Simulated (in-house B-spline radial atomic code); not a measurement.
# Fr³⁹⁺: excited configurations

Wanted: excitation energies of Fr³⁹⁺ as differences of total energies (ΔSCF).

The numbers are computed with in-house B-spline radial atomic code version 1 (Dirac-Hartree-Fock, average of configuration, Fermi nucleus, basis-set limit), except any that are marked as measured or tabulated.

**1. The atom as given**

| Quantity | Value |
| --- | --- |
| element | francium (Z = 87) |
| charge | +39 |
| electrons | 48 |
| configuration | [Kr] 4d10 4f2 |
| Hamiltonian | Dirac-Coulomb |
| nucleus | Fermi, rms radius 5.695 fm |

Outer shells as boxes (Hund's rule):

[Kr] 4d10 4f2
```
[Kr] core
4d [↑↓][↑↓][↑↓][↑↓][↑↓]
4f [↑ ][↑ ][  ][  ][  ][  ][  ]
```

The boxes draw the filling by Hund's rule, which heavy ions in jj coupling don't follow; these runs average over all states of the configuration.

The run's settings:

```ini
Z = 87
electrons = 48.0
configuration = [Kr] 4d10 4f2
hamiltonian = dirac
method = hf
spin_polarised = False
nucleus = fermi
rms_radius = 5.6951
mass_number = 223
atomic_mass = 223.019734241
speed_of_light = 137.035999084
```

This reference run was done before. Its total energy is -23421.821761 hartree, and its levels are (the highest eight at most):

```tsv
orbital	occupation	energy (eV)	<r> (bohr)
3d5/2	6	-4630.28	0.1490
4s1/2	2	-2620.65	0.3322
4p1/2	2	-2471.92	0.3293
4p3/2	4	-2271.81	0.3560
4d3/2	4	-2031.92	0.3472
4d5/2	6	-1991.93	0.3551
4f5/2	0.857143	-1720.25	0.3276
4f7/2	1.14286	-1709.28	0.3310
```

**2. [Kr] 4d9 4f2 6f1**

The settings differ from step 1 so:

```diff
@@ -2,3 +2,3 @@
 electrons = 48.0
-configuration = [Kr] 4d10 4f2
+configuration = [Kr] 4d9 4f2 6f1
 hamiltonian = dirac
```

Results of the run (chosen fields of its result record, rounded):

```text
status: converged
iterations: 8
energy [hartree]: {"total": -23373.1511636, "kinetic": 27980.7542441, "nuclear": -56720.70895, "coulomb": 5718.49462313, "exact_exchange": -351.691080846}
breit [hartree]: {"gaunt": 33.8173, "retardation": -3.554695, "frequency_dependence": -0.7616995}
qed [hartree]: {"self_energy": 26.7128, "uehling": -6.134453, "wichmann_kroll": 0.3053543}
recoil [hartree]: 0.03451642
total_with_corrections [hartree]: -23322.732041
orbitals [hartree, bohr; first row names the columns]:
  - ["name", "occ", "eps", "<r>"]
  - ["1s1/2", 2.0, -3803.3722, 0.014802]
  - ["2s1/2", 2.0, -751.41337, 0.061455]
  - ["2p1/2", 2.0, -724.39806, 0.050179]
  - ["2p3/2", 4.0, -617.36467, 0.059692]
  - ["3s1/2", 2.0, -233.18818, 0.15873]
  - ["3p1/2", 2.0, -221.09147, 0.14967]
  - ["3p3/2", 4.0, -196.18628, 0.16626]
  - ["3d3/2", 4.0, -176.97752, 0.1441]
  - ["3d5/2", 6.0, -171.83336, 0.14908]
  - ["4s1/2", 2.0, -97.52348, 0.33117]
  - ["4p1/2", 2.0, -92.034927, 0.32817]
  - ["4p3/2", 4.0, -84.619893, 0.35458]
  - ["4d3/2", 3.6, -75.910191, 0.34525]
  - ["4d5/2", 5.4, -74.424857, 0.35298]
  - ["4f5/2", 0.85714, -64.478601, 0.32487]
  - ["4f7/2", 1.1429, -64.069504, 0.32816]
  - ["6f5/2", 0.42857, -25.09759, 1.0476]
  - ["6f7/2", 0.57143, -25.01426, 1.0518]
sum_r [bohr^k]: {"-1": 652.0564, "1": 10.83386, "2": 4.338439}
energy_minus_base [hartree]: 48.6705972
energy_minus_base_with_corrections [hartree]: 48.6219287
```

It took 1.5 s on 1 thread, shared host.

energy_minus_base is the energy less that of the reference run.

**3. Configuration [Kr] 4d9 4f2 6p1**

The settings differ from step 2 so:

```diff
@@ -2,3 +2,3 @@
 electrons = 48.0
-configuration = [Kr] 4d9 4f2 6f1
+configuration = [Kr] 4d9 4f2 6p1
 hamiltonian = dirac
```

Main fields:

```text
status: converged
iterations: 8
energy [hartree]: {"total": -23378.2366514, "kinetic": 27987.9892495, "nuclear": -56735.4830852, "coulomb": 5721.02632475, "exact_exchange": -351.769140382}
breit [hartree]: {"gaunt": 33.84197, "retardation": -3.558251, "frequency_dependence": -0.7628333}
qed [hartree]: {"self_energy": 26.71584, "uehling": -6.134663, "wichmann_kroll": 0.3053685}
recoil [hartree]: 0.03452783
total_with_corrections [hartree]: -23327.794687
orbitals [hartree, bohr; first row names the columns]:
  - ["name", "occ", "eps", "<r>"]
  - ["1s1/2", 2.0, -3803.2223, 0.014802]
  - ["2s1/2", 2.0, -751.33203, 0.061457]
  - ["2p1/2", 2.0, -724.30578, 0.050181]
  - ["2p3/2", 4.0, -617.28344, 0.059694]
  - ["3s1/2", 2.0, -233.15228, 0.15874]
  - ["3p1/2", 2.0, -221.05514, 0.14967]
  - ["3p3/2", 4.0, -196.15105, 0.16626]
  - ["3d3/2", 4.0, -176.93521, 0.14411]
  - ["3d5/2", 6.0, -171.79216, 0.14908]
  - ["4s1/2", 2.0, -97.485661, 0.33113]
  - ["4p1/2", 2.0, -91.998705, 0.32812]
  - ["4p3/2", 4.0, -84.581668, 0.35452]
  - ["4d3/2", 3.6, -75.867002, 0.34522]
  - ["4d5/2", 5.4, -74.381394, 0.35294]
  - ["4f5/2", 0.85714, -64.434927, 0.32517]
  - ["4f7/2", 1.1429, -64.025633, 0.32846]
  - ["6p1/2", 0.33333, -31.065831, 0.95006]
  - ["6p3/2", 0.66667, -29.668697, 0.99568]
sum_r [bohr^k]: {"-1": 652.2262, "1": 10.76423, "2": 4.162255}
energy_minus_base [hartree]: 43.5851095
energy_minus_base_with_corrections [hartree]: 43.5592828
```

Run time: 1.4 s. Hardware: 1 thread, shared host.

**4. Run with [Kr] 4d9 4f2 7s1**

The settings differ from step 3 so:

```diff
@@ -2,3 +2,3 @@
 electrons = 48.0
-configuration = [Kr] 4d9 4f2 6p1
+configuration = [Kr] 4d9 4f2 7s1
 hamiltonian = dirac
```

Main fields:

```text
status: converged
iterations: 8
energy [hartree]: {"total": -23370.4552753, "kinetic": 27980.9905564, "nuclear": -56706.227354, "coulomb": 5706.43598368, "exact_exchange": -351.654461458}
breit [hartree]: {"gaunt": 33.82679, "retardation": -3.555295, "frequency_dependence": -0.7615688}
qed [hartree]: {"self_energy": 26.72556, "uehling": -6.137315, "wichmann_kroll": 0.3054901}
recoil [hartree]: 0.03453424
total_with_corrections [hartree]: -23320.0170794
orbitals [hartree, bohr; first row names the columns]:
  - ["name", "occ", "eps", "<r>"]
  - ["1s1/2", 2.0, -3803.5932, 0.014802]
  - ["2s1/2", 2.0, -751.68004, 0.061456]
  - ["2p1/2", 2.0, -724.65207, 0.050181]
  - ["2p3/2", 4.0, -617.62544, 0.059693]
  - ["3s1/2", 2.0, -233.47177, 0.15872]
  - ["3p1/2", 2.0, -221.36906, 0.14967]
  - ["3p3/2", 4.0, -196.46162, 0.16625]
  - ["3d3/2", 4.0, -177.25284, 0.14409]
  - ["3d5/2", 6.0, -172.10866, 0.14907]
  - ["4s1/2", 2.0, -97.771909, 0.33103]
  - ["4p1/2", 2.0, -92.277239, 0.32806]
  - ["4p3/2", 4.0, -84.855813, 0.35444]
  - ["4d3/2", 3.6, -76.146306, 0.34508]
  - ["4d5/2", 5.4, -74.659418, 0.35281]
  - ["4f5/2", 0.85714, -64.718545, 0.325]
  - ["4f7/2", 1.1429, -64.308758, 0.32829]
  - ["7s1/2", 1.0, -22.352084, 1.348]
sum_r [bohr^k]: {"-1": 651.89, "1": 11.12938, "2": 5.109611}
energy_minus_base [hartree]: 51.3664855
energy_minus_base_with_corrections [hartree]: 51.3368904
```

Wall time 1.4 s (1 thread, shared host).

Radial density 4πr²n(r) and radial functions P(r) = rR(r):

```tsv
r (bohr)	4πr²n	4d5/2	4f7/2	7s1/2
0.00154	30.37	0.0001	0.0000	0.1119
0.00235	50.77	0.0003	0.0000	0.1419
0.00358	78.61	0.0011	0.0000	0.1701
0.00547	109.2	0.0036	0.0000	0.1860
0.00834	129.4	0.0114	0.0002	0.1691
0.0127	126.7	0.0346	0.0007	0.0937
0.0194	115.4	0.0992	0.0034	-0.0552
0.0296	136.3	0.2577	0.0146	-0.2284
0.0452	166.3	0.5772	0.0577	-0.2642
0.0690	139.2	1.0184	0.1983	0.0133
0.105	147.0	1.1755	0.5581	0.3738
0.161	126.2	0.3170	1.2199	0.0884
0.245	69.89	-1.3245	1.8219	-0.5117
0.374	67.31	-1.8638	1.6286	0.2308
0.571	10.44	-0.8052	0.6905	0.3383
0.870	0.7094	-0.0901	0.0950	-0.7745
1.33	1.085	-0.0014	0.0022	1.0415
2.03	0.1969	0.0000	0.0000	0.4437
3.09	6.673e-05	0.0000	0.0000	0.0082
4.72	5.319e-10	0.0000	0.0000	0.0000
```

On the record's full grid the radial density has clear maxima near r = 0.010, 0.045, 0.13, 0.30, 1.3 bohr.

**5. Configuration [Kr] 4d10 4f1 6d1**

The settings differ from step 4 so:

```diff
@@ -2,3 +2,3 @@
 electrons = 48.0
-configuration = [Kr] 4d9 4f2 7s1
+configuration = [Kr] 4d10 4f1 6d1
 hamiltonian = dirac
```

Main fields:

```text
status: converged
iterations: 8
energy [hartree]: {"total": -23386.4258473, "kinetic": 27996.1454205, "nuclear": -56748.3790128, "coulomb": 5720.32661195, "exact_exchange": -354.518866877}
breit [hartree]: {"gaunt": 33.88103, "retardation": -3.563259, "frequency_dependence": -0.7619799}
qed [hartree]: {"self_energy": 26.71363, "uehling": -6.134137, "wichmann_kroll": 0.3053389}
recoil [hartree]: 0.03455123
total_with_corrections [hartree]: -23335.9506786
orbitals [hartree, bohr; first row names the columns]:
  - ["name", "occ", "eps", "<r>"]
  - ["1s1/2", 2.0, -3803.0482, 0.014802]
  - ["2s1/2", 2.0, -751.22883, 0.061466]
  - ["2p1/2", 2.0, -724.17419, 0.050189]
  - ["2p3/2", 4.0, -617.17937, 0.059706]
  - ["3s1/2", 2.0, -233.30273, 0.15877]
  - ["3p1/2", 2.0, -221.18473, 0.14972]
  - ["3p3/2", 4.0, -196.29704, 0.16631]
  - ["3d3/2", 4.0, -177.05549, 0.14396]
  - ["3d5/2", 6.0, -171.92074, 0.14891]
  - ["4s1/2", 2.0, -97.652702, 0.33098]
  - ["4p1/2", 2.0, -92.185369, 0.32796]
  - ["4p3/2", 4.0, -84.75303, 0.3543]
  - ["4d3/2", 4.0, -75.944272, 0.34518]
  - ["4d5/2", 6.0, -74.454368, 0.35293]
  - ["4f5/2", 0.42857, -64.623128, 0.32475]
  - ["4f7/2", 0.57143, -64.211677, 0.32804]
  - ["6d3/2", 0.4, -27.685524, 1.0186]
  - ["6d5/2", 0.6, -27.391586, 1.0302]
sum_r [bohr^k]: {"-1": 652.3744, "1": 10.82878, "2": 4.285474}
energy_minus_base [hartree]: 35.3959135
energy_minus_base_with_corrections [hartree]: 35.4032911
```

It took 1.4 s on 1 thread, shared host.

**6. Run with [Kr] 4d10 4f1 5d1**

The settings differ from step 5 so:

```diff
@@ -2,3 +2,3 @@
 electrons = 48.0
-configuration = [Kr] 4d10 4f1 6d1
+configuration = [Kr] 4d10 4f1 5d1
 hamiltonian = dirac
```

Main fields:

```text
status: converged
iterations: 8
energy [hartree]: {"total": -23400.7677145, "kinetic": 28010.6022503, "nuclear": -56802.7608185, "coulomb": 5746.21911551, "exact_exchange": -354.828261856}
breit [hartree]: {"gaunt": 33.89316, "retardation": -3.565486, "frequency_dependence": -0.761912}
qed [hartree]: {"self_energy": 26.71298, "uehling": -6.133971, "wichmann_kroll": 0.3053307}
recoil [hartree]: 0.03455717
total_with_corrections [hartree]: -23350.2830593
orbitals [hartree, bohr; first row names the columns]:
  - ["name", "occ", "eps", "<r>"]
  - ["1s1/2", 2.0, -3802.4186, 0.014802]
  - ["2s1/2", 2.0, -750.60966, 0.061467]
  - ["2p1/2", 2.0, -723.55139, 0.050191]
  - ["2p3/2", 4.0, -616.56032, 0.059708]
  - ["3s1/2", 2.0, -232.73528, 0.15879]
  - ["3p1/2", 2.0, -220.61302, 0.14974]
  - ["3p3/2", 4.0, -195.73363, 0.16634]
  - ["3d3/2", 4.0, -176.48222, 0.14398]
  - ["3d5/2", 6.0, -171.34995, 0.14894]
  - ["4s1/2", 2.0, -97.163856, 0.33115]
  - ["4p1/2", 2.0, -91.696518, 0.32815]
  - ["4p3/2", 4.0, -84.274576, 0.35457]
  - ["4d3/2", 4.0, -75.466572, 0.34552]
  - ["4d5/2", 6.0, -73.979823, 0.35329]
  - ["4f5/2", 0.42857, -64.130582, 0.3252]
  - ["4f7/2", 0.57143, -63.72047, 0.32849]
  - ["5d3/2", 0.4, -42.192906, 0.64867]
  - ["5d5/2", 0.6, -41.631444, 0.65826]
sum_r [bohr^k]: {"-1": 652.9995, "1": 10.46397, "2": 3.591472}
energy_minus_base [hartree]: 21.0540463
energy_minus_base_with_corrections [hartree]: 21.0709104
```

Run time: 1.3 s. Hardware: 1 thread, shared host.

**7. Energies above the reference**

| net move | configuration | energy above the reference (eV) | with Breit, QED, recoil (eV) | largest <r> (bohr) |
| --- | --- | --- | --- | --- |
| 4f → 5d | [Kr] 4d10 4f1 5d1 | 572.91 | 573.37 | 0.658 |
| 4f → 6d | [Kr] 4d10 4f1 6d1 | 963.17 | 963.37 | 1.03 |
| 4d → 6p | [Kr] 4d9 4f2 6p1 | 1186.01 | 1185.31 | 0.996 |
| 4d → 6f | [Kr] 4d9 4f2 6f1 | 1324.39 | 1323.07 | 1.05 |
| 4d → 7s | [Kr] 4d9 4f2 7s1 | 1397.75 | 1396.95 | 1.35 |

Quantum defects of the promoted electron, δ = n − ζ/√(−2ε) with ζ = 40 and ε its orbital energy in hartree:

| promotion | δ |
| --- | --- |
| 4f → 5d | 0.628 |
| 4f → 6d | 0.607 |
| 4d → 6p | 0.848 |
| 4d → 6f | 0.349 |
| 4d → 7s | 1.017 |

**Reading.** The energies run from 572.91 eV (4f → 5d) to 1397.75 eV (4d → 7s). Two partly filled shells share a symmetry and can mix in the average, which may lower the energy, for: 4d → 6f. These are averages over configurations, without correlation, not spectroscopic levels.
